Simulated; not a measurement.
**SiGeS (triplet): the correlation ladder, cc-pVDZ**

Aim: climb from Hartree-Fock through coupled cluster and multireference methods for SiGeS (triplet) at one geometry and basis, and see what each rung misses.

Computed with an electronic-structure code, Gaussian basis. Level: cc-pVDZ, core rule «outside noble gas», up to 24 orbitals frozen.

The runs, in order: UHF; CCSD(T) on ROHF; CCSD(T) on UHF; BCCD(T) on ROHF; CISD; CCSDT(Q) on ROHF; CCSDT(Q) on UHF; CASSCF and MRCISD+Q, 12 electrons in 11 orbitals; CASSCF and NEVPT2, 12 electrons in 11 orbitals.

26 further runs of the same task are left out: 2 for a known fault of the program, 12 that didn't finish, 12 set aside as unsound or not needed.

### Step 1. What is computed

The geometry is a PBE0/def2-TZVP stationary point (not a proven minimum). No spin-orbit coupling is included. The filled d shell of Ge may be among the frozen orbitals whatever the setting's name suggests; the logs give the count.

3 atoms, charge 0, spin multiplicity 3.

Atoms are counted from 1 here; the program's logs count them from 0.

Bond lengths: Ge1–Si2 2.313 Å, Si2–S3 1.935 Å. Angles: Ge1–Si2–S3 180.0°.

In the tables R marks a restricted open-shell determinant and U an unrestricted one; 'valence' is the active space of 12 electrons in 11 orbitals; energies count from the table's Hartree-Fock row.

### Step 2. UHF

The input, in.yaml:

```yaml
crystal:
  periodic: [false, false, false]
  atoms:
    - {symbol: Ge, position_ang: [0.000000, 0.000000, 2.186933]}
    - {symbol: Si, position_ang: [0.000000, 0.000000, -0.125967]}
    - {symbol: S, position_ang: [0.000000, 0.000000, -2.060967]}
basis:
  gaussian: {orbitals: cc-pVDZ}
magnetization: {spin_polarized: true, initial_magnetization: 2}
hamiltonian: {xc: hf}
output: {orbitals: {seedname: orbitals}}
```

The run is started by

```
dft run in.yaml --threads 1 --pin off --events-out ev --progress --plain --max-ram 2393MiB
```

The program printed:

```text
Functional definition: HF
  name "HF"
  cite "Fock, Z. Phys. 61, 126 (1930) doi:10.1007/BF01340294"
  parent pbe
  exchange = exact_x
  correlation = 0
706 factors; integrals over basis functions are off by at most 7.8e-4 eV
mean field evaluation 1: about -75150.3926 eV, gradient 1.3e1 eV
mean field evaluation 2: about -75150.3995 eV, gradient 1.2e1 eV
mean field evaluation 4: about -75152.1038 eV, gradient 2.0e0 eV
mean field evaluation 8: about -75152.1816 eV, gradient 1.7e-1 eV
mean field -75152.18304874 eV, -2761.7917870620 hartree, gradient 3.3e-5 eV, S^2 2.027187; 0 other end points of the search recorded, 0 dependent functions left out
reference -75152.18304874 eV, -2761.7917870620 hartree; 32, 30 occupied and 31, 33 virtual orbitals, 706 factors
Total energy: -75152.18304874 eV, -2761.7917870620 hartree
```

Wall time 2.8 s (1 thread of Arm Neoverse N1, shared host).

From the report: ⟨S²⟩ of the determinant 2.027 (pure triplet: 2.00).

### Step 3. CCSD(T) on ROHF

in.yaml: that of step 2 with these lines changed.

```diff
@@ -8,4 +8,3 @@
   gaussian: {orbitals: cc-pVDZ}
-magnetization: {spin_polarized: true, initial_magnetization: 2}
-hamiltonian: {xc: hf}
-output: {orbitals: {seedname: orbitals}}
+magnetization: {spin_polarized: false, initial_magnetization: 2}
+correlation: {method: ccsd_t, electrons: outside_noble_gas}
```

The command is unchanged.

The program printed (excerpt; [...] marks lines left out):

```text
Functional definition: HF
  name "HF"
  cite "Fock, Z. Phys. 61, 126 (1930) doi:10.1007/BF01340294"
  parent pbe
[...]
706 factors; integrals over basis functions are off by at most 7.8e-4 eV
[...]
mean field -75152.06988375 eV, -2761.7876283253 hartree, gradient 4.1e-6 eV, S^2 2.000000; 6 other end points of the search recorded, 0 dependent functions left out
determinant -75152.06988375 eV, -2761.7876283253 hartree, with singles and doubles -75160.13546878 eV, -2762.0840331082 hartree
determinant -75149.11351248 eV, -2761.6789836850 hartree, with singles and doubles -75157.17564709 eV, -2761.9752616671 hartree
determinant -75149.08083985 eV, -2761.6777829880 hartree, with singles and doubles -75157.42974112 eV, -2761.9845994507 hartree
determinant -75149.04552700 eV, -2761.6764852645 hartree, with singles and doubles -75157.12334156 eV, -2761.9733394743 hartree
24 core orbitals not correlated: weight in the atoms' cores, before any rotation towards them, 1.000 or more for the frozen orbitals, at most 0.000 for the correlated occupied ones
reference -75152.06988375 eV, -2761.7876283253 hartree; 8, 6 occupied and 31, 33 virtual orbitals, 706 factors
second order -7.20297241 eV of doubles, -0.05338081 eV of singles
cycle   1  -8.06612223 eV  change   -5.4e-4 eV  update   2.5e-3
[...]
cycle   7  -8.06761085 eV  change   -1.1e-6 eV  update   1.0e-5
perturbative correction -0.41898915 eV, -0.0153975672 hartree
Total energy: -75160.55648376 eV, -2762.0995051231 hartree
```

Run time: 21 s. Hardware: 1 thread of Arm Neoverse N1, shared host.

From the report: correlation -8.4866 eV; T1 0.030; largest double amplitude 0.06.

### Step 4. CCSD(T) on UHF

in.yaml: that of step 3 with these lines changed.

```diff
@@ -8,3 +8,3 @@
   gaussian: {orbitals: cc-pVDZ}
-magnetization: {spin_polarized: false, initial_magnetization: 2}
+magnetization: {spin_polarized: true, initial_magnetization: 2}
 correlation: {method: ccsd_t, electrons: outside_noble_gas}
```

Launched as before.

The program printed (excerpt; [...] marks lines left out):

```text
Functional definition: HF
  name "HF"
  cite "Fock, Z. Phys. 61, 126 (1930) doi:10.1007/BF01340294"
  parent pbe
[...]
706 factors; integrals over basis functions are off by at most 7.8e-4 eV
[...]
mean field -75152.18304874 eV, -2761.7917870620 hartree, gradient 1.4e-6 eV, S^2 2.027187; 2 other end points of the search recorded, 0 dependent functions left out
determinant -75152.18304874 eV, -2761.7917870620 hartree, with singles and doubles -75160.14474359 eV, -2762.0843739509 hartree
determinant -75149.43208318 eV, -2761.6906909422 hartree, with singles and doubles -75157.14399688 eV, -2761.9740985436 hartree
determinant -75149.30646609 eV, -2761.6860745994 hartree, with singles and doubles -75157.07435892 eV, -2761.9715393956 hartree
24 core orbitals not correlated: weight in the atoms' cores, before any rotation towards them, 1.000 or more for the frozen orbitals, at most 0.000 for the correlated occupied ones
reference -75152.18304874 eV, -2761.7917870620 hartree; 8, 6 occupied and 31, 33 virtual orbitals, 706 factors
second order -7.12077687 eV of doubles, -0.00000000 eV of singles
cycle   1  -7.96184844 eV  change   -1.5e-4 eV  update   1.8e-3
[...]
cycle   9  -7.96260757 eV  change    5.8e-7 eV  update   2.1e-6
perturbative correction -0.41317719 eV, -0.0151839816 hartree
Total energy: -75160.55883350 eV, -2762.0995914746 hartree
```

Run time: 12 s. Hardware: 1 thread of Arm Neoverse N1, shared host.

From the report: ⟨S²⟩ of the determinant 2.027 (pure triplet: 2.00); correlation -8.3758 eV; T1 0.028; largest double amplitude 0.06.

### Step 5. BCCD(T) on ROHF

in.yaml: that of step 4 with these lines changed.

```diff
@@ -8,3 +8,3 @@
   gaussian: {orbitals: cc-pVDZ}
-magnetization: {spin_polarized: true, initial_magnetization: 2}
-correlation: {method: ccsd_t, electrons: outside_noble_gas}
+magnetization: {spin_polarized: false, initial_magnetization: 2}
+correlation: {method: bccd_t, electrons: outside_noble_gas}
```

The command is unchanged.

The program printed (excerpt; [...] marks lines left out):

```text
Functional definition: HF
  name "HF"
  cite "Fock, Z. Phys. 61, 126 (1930) doi:10.1007/BF01340294"
  parent pbe
[...]
706 factors; integrals over basis functions are off by at most 7.8e-4 eV
[...]
mean field -75152.06988375 eV, -2761.7876283253 hartree, gradient 4.1e-6 eV, S^2 2.000000; 6 other end points of the search recorded, 0 dependent functions left out
determinant -75152.06988375 eV, -2761.7876283253 hartree, with singles and doubles -75160.13546878 eV, -2762.0840331082 hartree
determinant -75149.11351248 eV, -2761.6789836850 hartree, with singles and doubles -75157.17564709 eV, -2761.9752616671 hartree
determinant -75149.08083985 eV, -2761.6777829880 hartree, with singles and doubles -75157.42974112 eV, -2761.9845994507 hartree
determinant -75149.04552700 eV, -2761.6764852645 hartree, with singles and doubles -75157.12334156 eV, -2761.9733394743 hartree
24 core orbitals not correlated: weight in the atoms' cores, before any rotation towards them, 1.000 or more for the frozen orbitals, at most 0.000 for the correlated occupied ones
reference -75152.06988375 eV, -2761.7876283253 hartree; 8, 6 occupied and 31, 33 virtual orbitals, 706 factors
second order -7.20297241 eV of doubles, -0.05338081 eV of singles
cycle   1  -8.03441660 eV  change    3.1e-2 eV  update   2.4e-2
[...]
cycle  10  -8.03852031 eV  change    5.9e-6 eV  update   1.4e-5
perturbative correction -0.44878649 eV, -0.0164925994 hartree
Total energy: -75160.55719055 eV, -2762.0995310973 hartree
```

Wall time 21 s (1 thread of Arm Neoverse N1, shared host).

From the report: correlation -8.4873 eV; largest double amplitude 0.06.

### Step 6. CISD

in.yaml: that of step 5 with these lines changed.

```diff
@@ -9,2 +9,2 @@
 magnetization: {spin_polarized: false, initial_magnetization: 2}
-correlation: {method: bccd_t, electrons: outside_noble_gas}
+correlation: {active_space: {ras: {orbitals: [6, 2, 31], electrons: 14, max_holes: 2, max_particles: 2}, fixed_orbitals: true}}
```

The command is unchanged.

The program printed:

```text
Functional definition: HF
  name "HF"
  cite "Fock, Z. Phys. 61, 126 (1930) doi:10.1007/BF01340294"
  parent pbe
  exchange = exact_x
  correlation = 0
706 factors; integrals over basis functions are off by at most 7.8e-4 eV
mean field evaluation 1: about -75150.3596 eV, gradient 1.7e1 eV
mean field evaluation 2: about -75150.3658 eV, gradient 1.7e1 eV
mean field evaluation 4: about -75152.0196 eV, gradient 2.4e0 eV
mean field evaluation 8: about -75152.0697 eV, gradient 1.4e-1 eV
mean field evaluation 16: about -75149.0407 eV, gradient 3.1e-1 eV
mean field evaluation 32: about -75149.0455 eV, gradient 3.2e-6 eV
mean field -75152.06988375 eV, -2761.7876283253 hartree, gradient 4.1e-6 eV, S^2 2.000000; 4 other end points of the search recorded, 0 dependent functions left out
reference -75152.06988375 eV, -2761.7876283253 hartree; 32, 30 occupied and 31, 33 virtual orbitals, 706 factors
state -75159.19950067 eV, -2762.0496369144 hartree
Total energy: -75159.19950067 eV, -2762.0496369144 hartree
```

Wall time 21 s (1 thread of Arm Neoverse N1, shared host).

From the report: 76,354 determinants.

### Step 7. CCSDT(Q) on ROHF

in.yaml: that of step 6 with these lines changed.

```diff
@@ -9,2 +9,2 @@
 magnetization: {spin_polarized: false, initial_magnetization: 2}
-correlation: {active_space: {ras: {orbitals: [6, 2, 31], electrons: 14, max_holes: 2, max_particles: 2}, fixed_orbitals: true}}
+correlation: {method: ccsdt_q, electrons: outside_noble_gas}
```

Same command.

The program printed (excerpt; [...] marks lines left out):

```text
Functional definition: HF
  name "HF"
  cite "Fock, Z. Phys. 61, 126 (1930) doi:10.1007/BF01340294"
  parent pbe
[...]
1205 factors; integrals over basis functions are off by at most 1.5e-7 eV
[...]
mean field -75152.06997281 eV, -2761.7876315983 hartree, gradient 3.9e-6 eV, S^2 2.000000; 6 other end points of the search recorded, 0 dependent functions left out
[...]
determinant -75152.06997281 eV, -2761.7876315983 hartree, with singles and doubles -75160.13555568 eV, -2762.0840363017 hartree
determinant -75149.11359742 eV, -2761.6789868066 hartree, with singles and doubles -75157.17574151 eV, -2761.9752651372 hartree
determinant -75149.08092809 eV, -2761.6777862307 hartree, with singles and doubles -75157.42983024 eV, -2761.9846027258 hartree
determinant -75149.04560930 eV, -2761.6764882891 hartree, with singles and doubles -75157.12343024 eV, -2761.9733427334 hartree
24 core orbitals not correlated: weight in the atoms' cores, before any rotation towards them, 1.000 or more for the frozen orbitals, at most 0.000 for the correlated occupied ones
reference -75152.06997281 eV, -2761.7876315983 hartree; 8, 6 occupied and 31, 33 virtual orbitals, 1205 factors
second order -7.20296957 eV of doubles, -0.05338048 eV of singles
cycle   1  -7.69963898 eV  change   -4.4e-1 eV  update   1.3e-1
[...]
cycle  21  -8.53393774 eV  change    4.2e-7 eV  update   3.9e-7
perturbative correction -0.03248811 eV, -0.0011939159 hartree
Total energy: -75160.63639866 eV, -2762.1024419417 hartree
```

It took 1.8 min on 1 thread of Arm Neoverse N1, shared host; peak memory 0.67 GiB.

From the report: correlation -8.5664 eV; T1 0.033; largest double amplitude 0.08.

### Step 8. CCSDT(Q) on UHF

in.yaml: that of step 7 with these lines changed.

```diff
@@ -8,3 +8,3 @@
   gaussian: {orbitals: cc-pVDZ}
-magnetization: {spin_polarized: false, initial_magnetization: 2}
+magnetization: {spin_polarized: true, initial_magnetization: 2}
 correlation: {method: ccsdt_q, electrons: outside_noble_gas}
```

Launched as before.

The program printed (excerpt; [...] marks lines left out):

```text
Functional definition: HF
  name "HF"
  cite "Fock, Z. Phys. 61, 126 (1930) doi:10.1007/BF01340294"
  parent pbe
[...]
1205 factors; integrals over basis functions are off by at most 1.5e-7 eV
[...]
mean field -75152.18313768 eV, -2761.7917903303 hartree, gradient 1.3e-6 eV, S^2 2.027187; 1 other end points of the search recorded, 0 dependent functions left out
determinant -75152.18313768 eV, -2761.7917903303 hartree, with singles and doubles -75160.14483113 eV, -2762.0843771681 hartree
determinant -75149.30655157 eV, -2761.6860777406 hartree, with singles and doubles -75157.07444124 eV, -2761.9715424209 hartree
24 core orbitals not correlated: weight in the atoms' cores, before any rotation towards them, 1.000 or more for the frozen orbitals, at most 0.000 for the correlated occupied ones
reference -75152.18313768 eV, -2761.7917903303 hartree; 8, 6 occupied and 31, 33 virtual orbitals, 1205 factors
second order -7.12077392 eV of doubles, -0.00000000 eV of singles
cycle   1  -7.58013163 eV  change   -4.6e-1 eV  update   1.3e-1
[...]
cycle  19  -8.42508637 eV  change    4.3e-7 eV  update   1.3e-6
perturbative correction -0.04077451 eV, -0.0014984355 hartree
Total energy: -75160.64899855 eV, -2762.1029049790 hartree
```

Wall time 80 s (1 thread of Arm Neoverse N1, shared host); peak memory 0.52 GiB.

From the report: ⟨S²⟩ of the determinant 2.027 (pure triplet: 2.00); correlation -8.4659 eV; T1 0.030; largest double amplitude 0.08.

### Step 9. CASSCF and MRCISD+Q, 12 electrons in 11 orbitals

The input, in.yaml:

```yaml
crystal:
  periodic: [false, false, false]
  atoms:
    - {symbol: Ge, position_ang: [0.000000, 0.000000, 2.186933]}
    - {symbol: Si, position_ang: [0.000000, 0.000000, -0.125967]}
    - {symbol: S, position_ang: [0.000000, 0.000000, -2.060967]}
basis:
  gaussian: {orbitals: cc-pVDZ}
magnetization: {spin_polarized: false, initial_magnetization: 2}
correlation: {method: fic_mrcisd_q, electrons: outside_noble_gas, active_space: {window: {electrons: 12, orbitals: 11}, shells: [{species: Ge, l: s, shell: 4}, {species: Ge, l: p, shell: 4}, {species: S, l: p, shell: 3}, {species: Si, l: s, shell: 3}, {species: Si, l: p, shell: 3}]}}
```

Same command.

The program printed (excerpt; [...] marks lines left out):

```text
Functional definition: HF
  name "HF"
  cite "Fock, Z. Phys. 61, 126 (1930) doi:10.1007/BF01340294"
  parent pbe
[...]
1205 factors; integrals over basis functions are off by at most 1.5e-7 eV
[...]
mean field -75152.06997281 eV, -2761.7876315983 hartree, gradient 3.9e-6 eV, S^2 2.000000; 4 other end points of the search recorded, 0 dependent functions left out
reference -75152.06997281 eV, -2761.7876315983 hartree; 32, 30 occupied and 31, 33 virtual orbitals, 1205 factors
state -75154.46736736 eV, -2761.8757342228 hartree
contracted CI cycle   1: correlation 0.00000000 eV, 0.0000000000 hartree, residual 1.72e1 eV
contracted CI cycle   2: correlation -5.29690652 eV, -0.1946577244 hartree, residual 3.21e0 eV
contracted CI cycle   3: correlation -5.48110018 eV, -0.2014267162 hartree, residual 6.65e-1 eV
contracted CI cycle   4: correlation -5.48897121 eV, -0.2017159714 hartree, residual 1.62e-1 eV
contracted CI cycle   5: correlation -5.48942007 eV, -0.2017324667 hartree, residual 3.96e-2 eV
contracted CI cycle   6: correlation -5.48944642 eV, -0.2017334351 hartree, residual 9.81e-3 eV
contracted CI cycle   7: correlation -5.48944795 eV, -0.2017334913 hartree, residual 2.37e-3 eV
contracted CI cycle   8: correlation -5.48944804 eV, -0.2017334946 hartree, residual 6.35e-4 eV
state -75154.46736736 eV, -2761.8757342228 hartree; corrected -75160.57597634 eV, -2762.1002214622 hartree
Total energy: -75160.57597634 eV, -2762.1002214622 hartree
Checks for a lower state left out: starts, orbital_swaps
```

Run time: 57 s. Hardware: 1 thread of Arm Neoverse N1, shared host; peak memory 0.96 GiB.

From the report: 53,288 determinants; active occupations 1.99, 1.97, 1.95, 1.95, 1.95, 1.00, 1.00, 0.05, 0.05, 0.05, 0.02.

### Step 10. CASSCF and NEVPT2, 12 electrons in 11 orbitals

The input, in.yaml:

```yaml
crystal:
  periodic: [false, false, false]
  atoms:
    - {symbol: Ge, position_ang: [0.000000, 0.000000, 2.186933]}
    - {symbol: Si, position_ang: [0.000000, 0.000000, -0.125967]}
    - {symbol: S, position_ang: [0.000000, 0.000000, -2.060967]}
basis:
  gaussian: {orbitals: cc-pVDZ}
magnetization: {spin_polarized: false, initial_magnetization: 2}
correlation: {method: sc_nevpt2, electrons: outside_noble_gas, active_space: {window: {electrons: 12, orbitals: 11}, shells: [{species: Ge, l: s, shell: 4}, {species: Ge, l: p, shell: 4}, {species: S, l: p, shell: 3}, {species: Si, l: s, shell: 3}, {species: Si, l: p, shell: 3}]}}
```

Launched as before.

The program printed:

```text
Functional definition: HF
  name "HF"
  cite "Fock, Z. Phys. 61, 126 (1930) doi:10.1007/BF01340294"
  parent pbe
  exchange = exact_x
  correlation = 0
1205 factors; integrals over basis functions are off by at most 1.5e-7 eV
mean field evaluation 1: about -75150.3594 eV, gradient 1.7e1 eV
mean field evaluation 2: about -75150.3660 eV, gradient 1.7e1 eV
mean field evaluation 4: about -75152.0199 eV, gradient 2.4e0 eV
mean field evaluation 8: about -75152.0698 eV, gradient 1.4e-1 eV
mean field evaluation 16: about -75149.0407 eV, gradient 3.1e-1 eV
mean field evaluation 32: about -75149.0456 eV, gradient 1.8e-6 eV
mean field -75152.06997281 eV, -2761.7876315983 hartree, gradient 3.9e-6 eV, S^2 2.000000; 4 other end points of the search recorded, 0 dependent functions left out
reference -75152.06997281 eV, -2761.7876315983 hartree; 32, 30 occupied and 31, 33 virtual orbitals, 1205 factors
state -75154.46736736 eV, -2761.8757342228 hartree
state -75154.46736736 eV, -2761.8757342228 hartree; corrected -75159.40421063 eV, -2762.0571598667 hartree
Total energy: -75159.40421063 eV, -2762.0571598667 hartree
Checks for a lower state left out: starts, orbital_swaps
```

Run time: 44 s. Hardware: 1 thread of Arm Neoverse N1, shared host.

From the report: 53,288 determinants; active occupations 1.99, 1.97, 1.95, 1.95, 1.95, 1.00, 1.00, 0.05, 0.05, 0.05, 0.02.

### Step 11. Natural occupations

Natural occupations of the CASSCF valence state about the gap (report; correlated orbitals 1 to 10): 1.986, 1.969, 1.955, 1.954, 1.954, 1.000, 1.000, 0.055, 0.054, 0.054. The count of effectively unpaired electrons, Σ n²(2 − n)², is 2.06; a single determinant of this spin has 2.

### Step 12. Misses and costs

The yardstick is UCCSDT(Q), where the cluster series has nearly closed. Rows without a time come out of other runs: HF, MP2 and CCSD of CCSD(T), CCSDT of CCSDT(Q), CASSCF and MRCISD of the multireference runs.

Differences are taken before rounding.

```
          method  energy from the lowest RHF (meV)  from UCCSDT(Q) (meV)     time
             RHF                               0.0               +8579.1         
             UHF                            -113.2               +8465.9         
            RMP2                           -7256.4               +1322.8         
            UMP2                           -7233.9               +1345.2         
            CISD                           -7129.6               +1449.5     21 s
           RCCSD                           -8067.6                +511.5         
           UCCSD                           -8075.8                +503.3         
        RCCSD(T)                           -8486.6                 +92.5     21 s
        UCCSD(T)                           -8488.9                 +90.2     12 s
         BCCD(T)                           -8487.3                 +91.8     21 s
          RCCSDT                           -8534.0                 +45.1         
          UCCSDT                           -8538.3                 +40.8         
       RCCSDT(Q)                           -8566.5                 +12.6  1.8 min
       UCCSDT(Q)                           -8579.1                     0     80 s
  CASSCF valence                           -2397.5               +6181.6         
  NEVPT2 valence                           -7334.3               +1244.8     44 s
  MRCISD valence                           -7886.9                +692.2         
MRCISD+Q valence                           -8506.1                 +73.0     57 s
```

Among the levels timed on like hardware and quicker than the yardstick, those that no quicker one beats, quickest first: UCCSD(T) (12 s, +90.2 meV); MRCISD+Q valence (57 s, +73.0 meV).

With the free atoms at the same levels and basis (separate runs), the atomisation energy is 6.463 eV at UCCSDT(Q), 6.411 eV at RCCSD(T), 6.403 eV at UCCSD(T), 4.357 eV at RHF.

### Step 13. Results

| quantity | value |
| --- | --- |
| UCCSDT(Q) below the RHF energy | -8.5791 eV |
| RMP2 from UCCSDT(Q) | +1322.8 meV |
| UMP2 from UCCSDT(Q) | +1345.2 meV |
| RCCSD from UCCSDT(Q) | +511.5 meV |
| RCCSD(T) from UCCSDT(Q) | +92.5 meV |
| UCCSD(T) from UCCSDT(Q) | +90.2 meV |
| RCCSDT(Q) from UCCSDT(Q) | +12.6 meV |
| NEVPT2 valence from UCCSDT(Q) | +1244.8 meV |
| MRCISD+Q valence from UCCSDT(Q) | +73.0 meV |
| levels within 1 kcal/mol (43 meV) | UCCSDT, RCCSDT(Q) |
| T1 diagnostic | 0.030 |
| effectively unpaired electrons | 2.06 |

In words: RCCSD(T) misses by +92.5 meV, 1.1 % of the correlation energy. One determinant dominates. Of the multireference levels listed MRCISD+Q valence comes nearest in total energy (+73.0 meV), which doesn't show that its space is the better one. These misses are within one basis, not against nature; the frozen cores of restricted and unrestricted runs differ, which can shift their rows.

MRCISD+Q valence reaches 73.0 meV from the reference in 57 s, where UCCSDT(Q) took 80 s; the quickest level in the cost chart, UCCSD(T), takes 12 s and misses by 90.2 meV.
